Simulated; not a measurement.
# GeNHO (singlet): one geometry, many settings

What do other methods and options give for GeNHO (singlet) at this geometry, and how long do they take?

Computed with an electronic-structure code, Gaussian basis. Level: the settings change from run to run.

13 further runs of the same task are left out: 6 that didn't finish, 7 set aside as unsound or not needed.

## (1) The system

The geometry is a PBE0/def2-TZVP stationary point (not a proven minimum). No spin-orbit coupling is included. The filled d shell of Ge may be among the frozen orbitals whatever the setting's name suggests; the logs give the count.

4 atoms, charge 0, spin multiplicity 1.

Atoms are counted from 1 here; the program's logs count them from 0.

Bond lengths: N1–Ge2 1.636 Å, Ge2–O3 1.748 Å, O3–H4 0.964 Å. Angles: N1–Ge2–O3 175.4°, Ge2–O3–H4 113.0°.

## (2) MP2 on UHF/cc-pVDZ

Contents of in.yaml:

```yaml
crystal:
  periodic: [false, false, false]
  atoms:
    - {symbol: N, position_ang: [-0.000007, -0.160100, 2.209162]}
    - {symbol: Ge, position_ang: [0.000015, -0.147689, 0.572922]}
    - {symbol: O, position_ang: [-0.000001, -0.274884, -1.170536]}
    - {symbol: H, position_ang: [-0.000007, 0.582674, -1.611548]}
basis:
  gaussian: {orbitals: cc-pVDZ, fitting: {mean_field: def2-universal-jkfit}}
magnetization: {spin_polarized: true, initial_magnetization: 0}
correlation: {method: mp2, electrons: outside_noble_gas}
scf: {lower_state_search: off}
output: {forces: true}
```

Command:

```
$ dft run in.yaml --threads 1 --pin off --events-out ev --progress --plain --max-ram 2393MiB
```

The log of the run:

```text
Functional definition: HF
  name "HF"
  cite "Fock, Z. Phys. 61, 126 (1930) doi:10.1007/BF01340294"
  parent pbe
  exchange = exact_x
  correlation = 0
these checks for a lower state are left out or cut short: starts, cluster_reference, orbital_swaps, neighbouring_geometries, increment
438 factors; integrals over basis functions are off by at most 1.9e-1 eV
mean field evaluation 1: about -59997.6448 eV, gradient 3.4e1 eV
mean field evaluation 2: about -59993.1491 eV, gradient 4.4e1 eV
mean field evaluation 4: about -60003.2337 eV, gradient 1.5e0 eV
mean field evaluation 8: about -60003.2566 eV, gradient 2.4e-6 eV
mean field evaluation 16: about -60003.8104 eV, gradient 3.4e-5 eV
mean field -60003.81044054 eV, -2205.0993616462 hartree, gradient 2.3e-6 eV, S^2 1.048269; 2 other end points of the search recorded, 0 dependent functions left out
16 core orbitals not correlated: weight in the atoms' cores, before any rotation towards them, 0.981 or more for the frozen orbitals, at most 0.011 for the correlated occupied ones
reference -60003.81044054 eV, -2205.0993616462 hartree; 8, 8 occupied and 36, 36 virtual orbitals, 438 factors
second order -10.92513605 eV of doubles, -0.00000000 eV of singles
the calculation of the forces begins
Total energy: -60014.73557659 eV, -2205.5008529907 hartree
Atom 0 at    -0.000007    -0.160100     2.209162 Å, force     0.000052    -0.129443    -2.233554 eV/Å
Atom 1 at     0.000015    -0.147689     0.572922 Å, force    -0.000070     0.332561     2.384811 eV/Å
Atom 2 at    -0.000001    -0.274884    -1.170536 Å, force     0.000010    -0.619271    -0.048455 eV/Å
Atom 3 at    -0.000007     0.582674    -1.611548 Å, force     0.000007     0.416153    -0.102802 eV/Å
Dipole moment:     0.000010     0.272475    -1.209208 e Å
Checks for a lower state left out: starts, cluster_reference, orbital_swaps, neighbouring_geometries, increment
```

Wall time 2.6 s (1 thread of Arm Neoverse V1, shared host).

From the report: ⟨S²⟩ of the determinant 1.048 (pure singlet: 0.00). The determinant is far from a pure spin state, so its energy mixes those of several spin states (harmless only where they are near-degenerate, as at dissociation).

## (3) MP2 on RHF/def2-mTZVP

in.yaml, as its differences from that of step 2:

```diff
@@ -8,6 +8,5 @@
 basis:
-  gaussian: {orbitals: cc-pVDZ, fitting: {mean_field: def2-universal-jkfit}}
-magnetization: {spin_polarized: true, initial_magnetization: 0}
+  gaussian: {orbitals: def2-mTZVP}
+magnetization: {spin_polarized: false}
 correlation: {method: mp2, electrons: outside_noble_gas}
-scf: {lower_state_search: off}
 output: {forces: true}
```

Launched as before.

The log of the run (excerpt; [...] marks lines left out):

```text
Functional definition: HF
  name "HF"
  cite "Fock, Z. Phys. 61, 126 (1930) doi:10.1007/BF01340294"
  parent pbe
[...]
738 factors; integrals over basis functions are off by at most 1.1e-3 eV
[...]
mean field -60005.22099917 eV, -2205.1511987200 hartree, gradient 2.6e-6 eV, S^2 0.000000; 2 other end points of the search recorded, 0 dependent functions left out; unrestricted orbitals would lower it
[...]
16 core orbitals not correlated: weight in the atoms' cores, before any rotation towards them, 0.981 or more for the frozen orbitals, at most 0.014 for the correlated occupied ones
reference -60005.22099917 eV, -2205.1511987200 hartree; 8, 8 occupied and 58, 58 virtual orbitals, 738 factors
second order -14.00011950 eV of doubles, -0.00000000 eV of singles
[...]
Total energy: -60019.22111867 eV, -2205.6656936221 hartree
Atom 0 at    -0.000007    -0.160100     2.209162 Å, force     0.000010     0.101082     1.913321 eV/Å
Atom 1 at     0.000015    -0.147689     0.572922 Å, force    -0.000035    -0.173815    -0.912611 eV/Å
Atom 2 at    -0.000001    -0.274884    -1.170536 Å, force     0.000028    -0.409422    -0.677012 eV/Å
Atom 3 at    -0.000007     0.582674    -1.611548 Å, force    -0.000004     0.482155    -0.323698 eV/Å
Dipole moment:     0.000011     0.318289    -0.746212 e Å
```

It took 3.2 s on 1 thread of Arm Neoverse V1, shared host.

## (4) MP2 on RHF/def2-mTZVP

in.yaml, as its differences from that of step 3:

```diff
@@ -10,3 +10,3 @@
 magnetization: {spin_polarized: false}
+hamiltonian: {pseudopotentials: {relativity: scalar}}
 correlation: {method: mp2, electrons: outside_noble_gas}
-output: {forces: true}
```

Launched as before.

The log of the run (excerpt; [...] marks lines left out):

```text
Functional definition: HF
  name "HF"
  cite "Fock, Z. Phys. 61, 126 (1930) doi:10.1007/BF01340294"
  parent pbe
[...]
736 factors; integrals over basis functions are off by at most 1.2e-3 eV
[...]
mean field -60474.50596981 eV, -2222.3971032982 hartree, gradient 2.2e-6 eV, S^2 0.000000; 2 other end points of the search recorded, 0 dependent functions left out; unrestricted orbitals would lower it
[...]
16 core orbitals not correlated: weight in the atoms' cores, before any rotation towards them, 0.975 or more for the frozen orbitals, at most 0.018 for the correlated occupied ones
reference -60474.50596981 eV, -2222.3971032982 hartree; 8, 8 occupied and 58, 58 virtual orbitals, 736 factors
second order -14.01177907 eV of doubles, -0.00000000 eV of singles
Total energy: -60488.51774889 eV, -2222.9120266817 hartree
Relativity: scalar
```

Run time: 2.2 s. Hardware: 1 thread of Arm Neoverse V1, shared host.

## (5) BCCD on RHF/def2-SVP

in.yaml, as its differences from that of step 4:

```diff
@@ -8,5 +8,4 @@
 basis:
-  gaussian: {orbitals: def2-mTZVP}
+  gaussian: {orbitals: def2-SVP}
 magnetization: {spin_polarized: false}
-hamiltonian: {pseudopotentials: {relativity: scalar}}
-correlation: {method: mp2, electrons: outside_noble_gas}
+correlation: {method: bccd, electrons: outside_noble_gas, diis_vectors: 2}
```

The command is unchanged.

The log of the run (excerpt; [...] marks lines left out):

```text
Functional definition: HF
  name "HF"
  cite "Fock, Z. Phys. 61, 126 (1930) doi:10.1007/BF01340294"
  parent pbe
[...]
637 factors; integrals over basis functions are off by at most 1.3e-3 eV
[...]
mean field -59993.75902140 eV, -2204.7299788060 hartree, gradient 3.1e-6 eV, S^2 0.000000; 1 other end points of the search recorded, 0 dependent functions left out; unrestricted orbitals would lower it
[...]
16 core orbitals not correlated: weight in the atoms' cores, before any rotation towards them, 0.983 or more for the frozen orbitals, at most 0.012 for the correlated occupied ones
reference -59993.75902140 eV, -2204.7299788060 hartree; 8, 8 occupied and 41, 41 virtual orbitals, 637 factors
second order -13.35673713 eV of doubles, -0.00000000 eV of singles
cycle   1  -11.95730807 eV  change     1.4e0 eV  update   2.0e-1
[...]
cycle  20  -12.94451893 eV  change    1.7e-5 eV  update   1.0e-5
WARN: the results are in doubt because among natural orbitals full CI differs from the method by -0.152 eV
Total energy: -60006.70354033 eV, -2205.2056811025 hartree
In doubt: among natural orbitals full CI differs from the method by -0.152 eV
```

Run time: 2.9 s. Hardware: 1 thread of Arm Neoverse V1, shared host.

From the report: correlation -12.9445 eV; largest double amplitude 0.11. The program marks this result as in doubt; its last lines say why.

## (6) CCSD/cc-pVDZ

in.yaml, as its differences from that of step 5:

```diff
@@ -8,4 +8,6 @@
 basis:
-  gaussian: {orbitals: def2-SVP}
-magnetization: {spin_polarized: false}
-correlation: {method: bccd, electrons: outside_noble_gas, diis_vectors: 2}
+  gaussian: {orbitals: cc-pVDZ}
+magnetization: {spin_polarized: true, initial_magnetization: 0}
+hamiltonian: {xc: {name: B3LYP}, pseudopotentials: {relativity: scalar}}
+correlation: {method: ccsd, electrons: outside_noble_gas, diis_vectors: 4}
+scf: {lower_state_search: full}
```

Launched as before.

The log of the run (excerpt; [...] marks lines left out):

```text
Functional definition: B3LYP
  name "B3LYP"
  cite "Stephens, Devlin, Chabalowski & Frisch, J. Phys. Chem. 98, 11623 (1994) doi:10.1021/j100096a001"
  cite "Becke, Phys. Rev. A 38, 3098 (1988) doi:10.1103/PhysRevA.38.3098"
  cite "Lee, Yang & Parr, Phys. Rev. B 37, 785 (1988) doi:10.1103/PhysRevB.37.785"
  cite "Vosko, Wilk & Nusair, Can. J. Phys. 58, 1200 (1980) doi:10.1139/p80-159"
[...]
636 factors; integrals over basis functions are off by at most 1.2e-3 eV
[...]
mean field -60536.45421360 eV, -2224.6736592675 hartree, gradient 4.8e-7 eV, S^2 0.000000; 4 other end points of the search recorded, 0 dependent functions left out
16 core orbitals not correlated: weight in the atoms' cores, before any rotation towards them, 0.982 or more for the frozen orbitals, at most 0.012 for the correlated occupied ones
reference -60470.21645603 eV, -2222.2394665742 hartree; 8, 8 occupied and 36, 36 virtual orbitals, 636 factors
second order -14.63429372 eV of doubles, -0.56633297 eV of singles
cycle   1  -12.11929717 eV  change     3.1e0 eV  update   2.7e-1
[...]
cycle  13  -13.61589354 eV  change    1.9e-5 eV  update   1.3e-5
WARN: the results are in doubt because among natural orbitals full CI differs from the method by -0.150 eV
Total energy: -60483.83234957 eV, -2222.7398414328 hartree
Relativity: scalar
In doubt: among natural orbitals full CI differs from the method by -0.150 eV
```

Run time: 7 s. Hardware: 1 thread of Arm Neoverse V1, shared host.

From the report: ⟨S²⟩ of the determinant 0.000 (pure singlet: 0.00); correlation -13.6159 eV; T1 0.015; largest double amplitude 0.11. The orbitals are Kohn-Sham ones, so correlation energy and T1 don't compare with those on Hartree-Fock orbitals. The program marks this result as in doubt; its last lines say why.

## (7) BCCD(T) on RHF/cc-pVDZ

Contents of in.yaml:

```yaml
crystal:
  periodic: [false, false, false]
  atoms:
    - {symbol: N, position_ang: [-0.000007, -0.160100, 2.209162]}
    - {symbol: Ge, position_ang: [0.000015, -0.147689, 0.572922]}
    - {symbol: O, position_ang: [-0.000001, -0.274884, -1.170536]}
    - {symbol: H, position_ang: [-0.000007, 0.582674, -1.611548]}
basis:
  gaussian: {orbitals: cc-pVDZ}
magnetization: {spin_polarized: false}
correlation: {method: bccd_t, electrons: outside_noble_gas, diis_vectors: 12}
scf: {omitted_lower_state_checks: [cluster_reference]}
```

The command is unchanged.

The log of the run (excerpt; [...] marks lines left out):

```text
Functional definition: HF
  name "HF"
  cite "Fock, Z. Phys. 61, 126 (1930) doi:10.1007/BF01340294"
  parent pbe
[...]
636 factors; integrals over basis functions are off by at most 1.2e-3 eV
[...]
mean field -60003.25955670 eV, -2205.0791170387 hartree, gradient 2.8e-6 eV, S^2 0.000000; 2 other end points of the search recorded, 0 dependent functions left out; unrestricted orbitals would lower it
16 core orbitals not correlated: weight in the atoms' cores, before any rotation towards them, 0.983 or more for the frozen orbitals, at most 0.012 for the correlated occupied ones
reference -60003.25955670 eV, -2205.0791170387 hartree; 8, 8 occupied and 36, 36 virtual orbitals, 636 factors
second order -13.34452253 eV of doubles, -0.00000000 eV of singles
cycle   1  -11.97126622 eV  change     1.4e0 eV  update   2.0e-1
[...]
cycle  13  -12.94282794 eV  change   -5.1e-6 eV  update   1.1e-5
perturbative correction -0.77919535 eV, -0.0286349010 hartree
Total energy: -60016.98157999 eV, -2205.5833920934 hartree
Checks for a lower state left out: cluster_reference
```

Wall time 1.9 s (1 thread of Arm Neoverse V1, shared host).

From the report: correlation -13.7220 eV; largest double amplitude 0.11.

## (8) CCSD(T) on RHF/def2-SVP

in.yaml, as its differences from that of step 7:

```diff
@@ -8,5 +8,5 @@
 basis:
-  gaussian: {orbitals: cc-pVDZ}
+  gaussian: {orbitals: def2-SVP, fitting: {mean_field: def2-universal-jkfit}}
 magnetization: {spin_polarized: false}
-correlation: {method: bccd_t, electrons: outside_noble_gas, diis_vectors: 12}
-scf: {omitted_lower_state_checks: [cluster_reference]}
+correlation: {method: ccsd_t, electrons: outside_noble_gas}
+output: {forces: true}
```

Same command.

The log of the run (excerpt; [...] marks lines left out):

```text
Functional definition: HF
  name "HF"
  cite "Fock, Z. Phys. 61, 126 (1930) doi:10.1007/BF01340294"
  parent pbe
[...]
438 factors; integrals over basis functions are off by at most 1.8e-1 eV
[...]
mean field -59993.75512432 eV, -2204.7298355910 hartree, gradient 1.8e-6 eV, S^2 0.000000; 1 other end points of the search recorded, 0 dependent functions left out; unrestricted orbitals would lower it
16 core orbitals not correlated: weight in the atoms' cores, before any rotation towards them, 0.983 or more for the frozen orbitals, at most 0.012 for the correlated occupied ones
reference -59993.75512432 eV, -2204.7298355910 hartree; 8, 8 occupied and 41, 41 virtual orbitals, 438 factors
second order -13.35763049 eV of doubles, -0.00000000 eV of singles
cycle   1  -12.06300703 eV  change     1.3e0 eV  update   2.0e-1
[...]
cycle  15  -13.04446337 eV  change   -4.3e-6 eV  update   1.6e-6
perturbative correction -0.68109220 eV, -0.0250296766 hartree
[...]
Total energy: -60007.48067989 eV, -2205.2342404547 hartree
Atom 0 at    -0.000007    -0.160100     2.209162 Å, force    -0.000014    -0.003870     1.657538 eV/Å
Atom 1 at     0.000015    -0.147689     0.572922 Å, force     0.000013     0.068309    -0.939863 eV/Å
Atom 2 at    -0.000001    -0.274884    -1.170536 Å, force     0.000001    -0.278630    -0.648692 eV/Å
Atom 3 at    -0.000007     0.582674    -1.611548 Å, force    -0.000000     0.214190    -0.068983 eV/Å
Dipole moment:     0.000003     0.297066    -0.755511 e Å
```

Wall time 4.2 s (1 thread of Arm Neoverse V1, shared host).

From the report: correlation -13.7256 eV; T1 0.029; largest double amplitude 0.11.

## (9) CCSD(T)/cc-pVDZ

in.yaml, as its differences from that of step 8:

```diff
@@ -8,5 +8,7 @@
 basis:
-  gaussian: {orbitals: def2-SVP, fitting: {mean_field: def2-universal-jkfit}}
-magnetization: {spin_polarized: false}
+  gaussian: {orbitals: cc-pVDZ}
+magnetization: {spin_polarized: true, initial_magnetization: 0}
+hamiltonian: {xc: {name: PBE0}, pseudopotentials: {relativity: none}}
 correlation: {method: ccsd_t, electrons: outside_noble_gas}
+scf: {omitted_lower_state_checks: [cluster_reference]}
 output: {forces: true}
```

Launched as before.

The log of the run (excerpt; [...] marks lines left out):

```text
Functional definition: PBE0
  name "PBE0"
  cite "Adamo & Barone, J. Chem. Phys. 110, 6158 (1999) doi:10.1063/1.478522"
  cite "Perdew, Burke & Ernzerhof, Phys. Rev. Lett. 77, 3865 (1996) doi:10.1103/PhysRevLett.77.3865"
  parent pbe
[...]
636 factors; integrals over basis functions are off by at most 1.2e-3 eV
[...]
mean field -60056.37011221 eV, -2207.0308939540 hartree, gradient 2.6e-6 eV, S^2 0.000000; 6 other end points of the search recorded, 0 dependent functions left out
16 core orbitals not correlated: weight in the atoms' cores, before any rotation towards them, 0.982 or more for the frozen orbitals, at most 0.011 for the correlated occupied ones
reference -60002.59753656 eV, -2205.0547882473 hartree; 8, 8 occupied and 36, 36 virtual orbitals, 636 factors
second order -14.41764077 eV of doubles, -0.42167835 eV of singles
cycle   1  -12.05835167 eV  change     2.8e0 eV  update   2.6e-1
[...]
cycle  17  -13.43986303 eV  change    4.0e-8 eV  update   2.8e-7
perturbative correction -0.79182376 eV, -0.0290989866 hartree
WARN: the results are in doubt because among natural orbitals full CI differs from the method by -0.082 eV
[...]
Total energy: -60016.82922336 eV, -2205.5777930905 hartree
Atom 0 at    -0.000007    -0.160100     2.209162 Å, force    -0.000019    -0.002942     2.161279 eV/Å
Atom 1 at     0.000015    -0.147689     0.572922 Å, force     0.000020     0.132393    -0.989303 eV/Å
Atom 2 at    -0.000001    -0.274884    -1.170536 Å, force    -0.000001    -0.489430    -1.101866 eV/Å
Atom 3 at    -0.000007     0.582674    -1.611548 Å, force    -0.000000     0.359979    -0.070110 eV/Å
Dipole moment:     0.000004     0.294028    -0.744688 e Å
In doubt: among natural orbitals full CI differs from the method by -0.082 eV
Checks for a lower state left out: cluster_reference
```

It took 18 s on 1 thread of Arm Neoverse V1, shared host.

From the report: ⟨S²⟩ of the determinant 0.000 (pure singlet: 0.00); correlation -14.2317 eV; T1 0.012; largest double amplitude 0.11. The orbitals are Kohn-Sham ones, so correlation energy and T1 don't compare with those on Hartree-Fock orbitals. Mind the lines of doubt at the end of the log.

## (10) CCSDT(Q) on UHF/STO-3G

Contents of in.yaml:

```yaml
crystal:
  periodic: [false, false, false]
  atoms:
    - {symbol: N, position_ang: [-0.000007, -0.160100, 2.209162]}
    - {symbol: Ge, position_ang: [0.000015, -0.147689, 0.572922]}
    - {symbol: O, position_ang: [-0.000001, -0.274884, -1.170536]}
    - {symbol: H, position_ang: [-0.000007, 0.582674, -1.611548]}
basis:
  gaussian: {orbitals: STO-3G}
magnetization: {spin_polarized: true, initial_magnetization: 0}
correlation: {method: ccsdt_q, electrons: all}
```

Same command.

The log of the run (excerpt; [...] marks lines left out):

```text
Functional definition: HF
  name "HF"
  cite "Fock, Z. Phys. 61, 126 (1930) doi:10.1007/BF01340294"
  parent pbe
[...]
420 factors; integrals over basis functions are off by at most 4.4e-8 eV
[...]
mean field -59315.50897375 eV, -2179.8047492892 hartree, gradient 2.4e-6 eV, S^2 1.305245; 10 other end points of the search recorded, 0 dependent functions left out
determinant -59315.50897375 eV, -2179.8047492892 hartree, with singles and doubles -59320.67930145 eV, -2179.9947553276 hartree
determinant -59312.50439831 eV, -2179.6943331785 hartree, with singles and doubles -59316.67844542 eV, -2179.8477265803 hartree
determinant -59314.33336036 eV, -2179.7615462941 hartree, with singles and doubles -59320.81424201 eV, -2179.9997143017 hartree
determinant -59314.17743972 eV, -2179.7558163164 hartree, with singles and doubles -59320.73276221 eV, -2179.9967199743 hartree
reference -59315.50897375 eV, -2179.8047492892 hartree; 24, 24 occupied and 5, 5 virtual orbitals, 420 factors
second order -2.98608985 eV of doubles, -0.00000000 eV of singles
cycle   1  -3.35192498 eV  change   -3.7e-1 eV  update   1.5e-1
[...]
cycle  22  -5.54825296 eV  change    6.9e-8 eV  update   1.3e-6
perturbative correction -0.09180685 eV, -0.0033738397 hartree
Total energy: -59321.14903356 eV, -2180.0120176643 hartree
```

It took 34 s on 1 thread of Arm Neoverse V1, shared host; peak memory 1.2 GiB.

From the report: ⟨S²⟩ of the determinant 1.305 (pure singlet: 0.00); correlation -5.6401 eV; T1 0.066; largest double amplitude 0.21. The determinant is far from a pure spin state, so its energy mixes those of several spin states (harmless only where they are near-degenerate, as at dissociation).

## (11) All runs side by side

 † marks a result that the program doubts.

| level | correlated | functions | energy (eV) | time |
| --- | --- | --- | --- | --- |
| MP2 on UHF/cc-pVDZ | outside noble gas | 60 | -60014.7356 | 2.6 s |
| MP2 on RHF/def2-mTZVP | outside noble gas | 82 | -60019.2211 | 3.2 s |
| MP2 on RHF/def2-mTZVP (relativity set) | outside noble gas | 82 | -60488.5177 | 2.2 s |
| BCCD on RHF/def2-SVP † | outside noble gas | 65 | -60006.7035 | 2.9 s |
| CCSD/cc-pVDZ (on B3LYP orbitals, relativity set) † | outside noble gas | 60 | -60483.8323 | 7 s |
| BCCD(T) on RHF/cc-pVDZ | outside noble gas | 60 | -60016.9816 | 1.9 s |
| CCSD(T) on RHF/def2-SVP | outside noble gas | 65 | -60007.4807 | 4.2 s |
| CCSD(T)/cc-pVDZ (on PBE0 orbitals) † | outside noble gas | 60 | -60016.8292 | 18 s |
| CCSDT(Q) on UHF/STO-3G | all | 29 | -59321.1490 | 34 s |

## (12) What came out

```
quantity                          value
    runs                              9
quickest  BCCD(T) on RHF/cc-pVDZ, 1.9 s
 slowest   CCSDT(Q) on UHF/STO-3G, 34 s
```

**Reading.** Total energies in different bases, with other cores or another treatment of relativity can't be set against each other. CCSDT(Q) on UHF/STO-3G took 18 times as long as BCCD(T) on RHF/cc-pVDZ; the jobs differ in more than the method.
